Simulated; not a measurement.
# InSbTe3: a closer look at a trial structure, part 3 of 3

The task, for InSbTe3: compute bands, density of states and charges, tighten the relaxation and compute its phonons.

DFT PBE, scalar-relativistic, plane waves, PAW. Earlier steps stand in the parts before.

### Step 4. Variant: ecutrho_ratio 12, mp_grid.shift [0.5, 0.5, 0.5], xc pbesol, ecutwfc left out

input.yaml

```yaml
crystal:
  lattice:
    - [4.3232925868, 0.0, 0.0]
    - [-2.1616462934, 3.7440812082, 0.0]
    - [0.0, 0.0, 10.4538071987]
  atoms:
    - { symbol: In, position: [0.6666666667, 0.3333333333, 0.1930210002] }
    - { symbol: Sb, position: [0.3333333333, 0.6666666667, 0.8140921923] }
    - { symbol: Te, position: [0.0, 0.0, 0.00375574] }
    - { symbol: Te, position: [0.3333333333, 0.6666666667, 0.3373345789] }
    - { symbol: Te, position: [0.6666666667, 0.3333333333, 0.6517964886] }
basis:
  ecutrho_ratio: 12
kpoints:
  mp_grid: { grid: [12, 12, 4], shift: [0.5, 0.5, 0.5] }
hamiltonian:
  xc: pbesol
scf:
  occupations: { method: fermi_dirac, width: 0.15 }
output:
  forces: true
  eigenvalues: true
  stress: true
```

Started as:

```
$ dft run input.yaml --threads 1 --pin off --max-ram 2560MiB --backend cpu --events-out ev --progress --plain --runs-dir out
```

The program printed, cut to the lines that bear on the results:

```text
Warning: crystal.symmetry: narrowed to the stabiliser of the k-point mesh — unitary ops 6 → 2; excluded 4 operations that carry a point of the 12×12×4 mesh (shift [0.5, 0.5, 0.5]) off the mesh (the run samples exactly the mesh kpoints.mp_grid names, as under crystal.symmetry.detect: [...]
Warning: RAYON_NUM_THREADS=1 ignored (pool sized by the plan → 1); use --threads N
band count auto-derived: 47 (N_el = 76.0; filled up to band 38; 46 by the electrons, moments and atoms)
[...]
Pseudopotentials: kind: paw
Pseudopotential: In, paw, valence charge 13, recommended cutoff 420 eV (normal), In.paw
[...]
Entropy (-TS):   -0.087884 eV (-17.577 meV/atom)
Fermi energy:    7.903536 eV
[...]
--- Forces (eV/Å), atoms counted from 1 ---
  atom   1  In    -0.00021680     0.00012517     0.03230209
  atom   2  Sb     0.00017343    -0.00010013    -0.00199643
  atom   3  Te     0.00024347    -0.00014057    -0.00820298
  atom   4  Te     0.00014283    -0.00008246    -0.16323891
  atom   5  Te    -0.00034288     0.00019796     0.14116531
[...]
--- Stress (GPa, compression-positive) ---
       -2.330529      -0.001212       0.000871
       -0.001212      -2.331928      -0.000503
        0.000871      -0.000503      -2.269311
  P = ⅓ Tr σ = -2.3106 GPa (-23.106 kbar)
--- Band table (eV; the first three rows and the last of 156) ---
[...]
```

It took 2.9 min on 1 thread of Intel Xeon at 2.50GHz (Skylake/Cascade Lake), shared host; peak memory 1.3 GiB.

| run | ending | energy change | pressure (GPa) | gap (eV) | force (eV/Å) | cycles | time |
| --- | --- | --- | --- | --- | --- | --- | --- |
| step 3 | converged | - | 0.0 | 0.00 | 0.00 | 47 | 12 min |
| variant | converged | not comparable | -2.3 | 0.00 | 0.16 | 7 | 2.9 min |

After a change of functional the difference of the totals has no physical meaning; the pressure goes from 0.0 to -2.3 GPa and the largest force goes from 0.00 to 0.16 eV/Å. The numerical grids and k-point mesh changed too.

### Step 5. Phonons at the zone centre

input.yaml

```yaml
crystal:
  lattice:
    - [4.3232925868, 0.0, 0.0]
    - [-2.1616462934, 3.7440812082, 0.0]
    - [0.0, 0.0, 10.4538071987]
  atoms:
    - { symbol: In, position: [0.6666666667, 0.3333333333, 0.1930210002] }
    - { symbol: Sb, position: [0.3333333333, 0.6666666667, 0.8140921923] }
    - { symbol: Te, position: [0.0, 0.0, 0.00375574] }
    - { symbol: Te, position: [0.3333333333, 0.6666666667, 0.3373345789] }
    - { symbol: Te, position: [0.6666666667, 0.3333333333, 0.6517964886] }
basis:
  ecutwfc: 420
kpoints:
  mp_grid: { grid: [12, 12, 4] }
hamiltonian:
  xc: pbe
scf:
  occupations: { method: fermi_dirac, width: 0.15 }
output:
  eigenvalues: true
phonons:
  method: dfpt
  eigenvectors: true
```

Started as:

```
$ dft run input.yaml --threads 1 --pin off --max-ram 2560MiB --backend cpu --events-out ev --progress --plain --runs-dir out
```

The program printed:

```text
Warning: RAYON_NUM_THREADS=1 ignored (pool sized by the plan → 1); use --threads N
band count auto-derived: 47 (N_el = 76.0; filled up to band 38; 46 by the electrons, moments and atoms)
[... 10 set-up lines as earlier in the session ...]
Crystal: 5 atoms, lattice volume = 169.213 Å³
Basis set: ecut = 420 eV, 3305 PW (Γ), exchange–correlation on 60×60×144 points (8 copies of the dense FFT grid, shifted against one another)
Bands: 47, of which v1, the nominal top of the filled ones, is band 38 counted from 1 (37 counted from 0)
[... 1 set-up line as earlier in the session ...]
k-points: 164 of 576 (irreducible under 2 space group operations, time reversal used)
[... 10 set-up lines as earlier in the session ...]
SCF iter   1: F=—  HF=-33023.199256 eV  |F-HF|=—  |Δ(HF+E_count)|=         —  Δρ=1.81e-3  dr2=4.51e-2  ethr=1.77e-3  ⟨swp⟩=9.3  Hψ=33433  notcnv=0  defer=1
preconditioner: auto → LDOS  [metal: Δε(μ)=0.157 eV  Ē_g=11.218 eV  σ=0.150 eV  W_gap=0.25  n_scr=36 (ndim 8)  ℏωp=17.1 eV  f_vac=0.042  D(μ)=0.96/eV (n_scr^D=2)  β→1.0]
SCF iter   2: F=—  HF=-33023.201857 eV  |F-HF|=—  |Δ(HF+E_count)|=   2.60e-3  Δρ=2.38e-3  dr2=8.42e-2  ethr=5.94e-5  ⟨swp⟩=2.0  Hψ=12814  notcnv=0  defer=1
SCF iter   3: F=—  HF=-33023.191629 eV  |F-HF|=—  |Δ(HF+E_count)|=   1.02e-2  Δρ=4.05e-4  dr2=8.75e-4  ethr=5.94e-5  ⟨swp⟩=2.4  Hψ=10369  notcnv=0  defer=1
SCF iter   4: F=—  HF=-33023.191493 eV  |F-HF|=—  |Δ(HF+E_count)|=   1.36e-4  Δρ=1.05e-4  dr2=4.04e-5  ethr=1.15e-6  ⟨swp⟩=2.0  Hψ=12237  notcnv=0  defer=1
SCF iter   5: F=—  HF=-33023.191487 eV  |F-HF|=—  |Δ(HF+E_count)|=   5.85e-6  Δρ=3.48e-5  dr2=6.09e-6  ethr=5.32e-8  ⟨swp⟩=2.0  Hψ=14007  notcnv=0  defer=1
SCF iter   6: F=—  HF=-33023.191489 eV  |F-HF|=—  |Δ(HF+E_count)|=   1.81e-6  Δρ=8.07e-6  dr2=1.17e-7  ethr=8.01e-9  ⟨swp⟩=2.0  Hψ=13624  notcnv=0  defer=1
SCF iter   7: F=—  HF=-33023.191489 eV  |F-HF|=—  |Δ(HF+E_count)|=   4.01e-8  Δρ=2.81e-6  dr2=1.82e-8  ethr=1.54e-10  ⟨swp⟩=2.0  Hψ=14062  notcnv=0  defer=1
SCF iter   8: F=—  HF=-33023.191489 eV  |F-HF|=—  |Δ(HF+E_count)|=   8.16e-9  Δρ=8.66e-7  dr2=1.35e-9  ethr=2.40e-11  ⟨swp⟩=2.0  Hψ=11655  notcnv=0  defer=1
SCF iter   9: F=—  HF=-33023.191489 eV  |F-HF|=—  |Δ(HF+E_count)|=  7.42e-10  Δρ=1.94e-7  dr2=7.74e-11  ethr=1.78e-12  ⟨swp⟩=2.0  Hψ=11488  notcnv=0  defer=1
SCF iter  10: F=-33023.191489 eV  HF=-33023.191489 eV  |F-HF|=0.00e0  |Δ(HF+E_count)|=  3.64e-11  Δρ=5.73e-8  dr2=5.01e-12  ethr=1.00e-12  ⟨swp⟩=9.4  Hψ=39937  notcnv=0
SCF 1 converged in 10 iterations: F = -33023.191489 eV  dr2 = 5.01e-12
DFPT response loops at Γ: preconditioner auto → Kerker (q_TF=auto, 2.388 Å⁻¹) (partly filled bands, converged f_vac=0.041); β = 1.00, the filter's whole step (`scf.mixing.beta` (0.50) is not read by the response loops under this deck's `scf.mixing.preconditioner`; to damp them name `kerker` or `kerker_dos`, under which they read `scf.mixing.beta`, and type it under 1.00, their step now; both keys bind the ground state too); Broyden in place of MSR1
the response loops of the zone centre start from zero, take more passes and end by a threshold: the memory limit or budget leaves too little room for the subspace of the ground state's own states beside the solves, or none could be made (phonons.method)
```

It took 25 min on 1 thread of Intel Xeon at 2.50GHz (Skylake/Cascade Lake), shared host.

The run hit its time limit, so its numbers aren't used.

### Step 6. What came out

The summary covers parts 1 to 3.

| quantity | value |
| --- | --- |
| gap | none (metal) |
| states at the Fermi level | 0.05 per eV per cell |
| Bader charges | In +0.76, Sb +0.57, Te -0.55 to -0.30 e |

What this shows: There is no gap at this level. Of the projected weight within 0.25 eV of the Fermi level, the largest part is Te 5p (76 %). Bader charges go up to 0.8 e. Spin-orbit coupling is left out, which matters for the bands of Sb, Te.
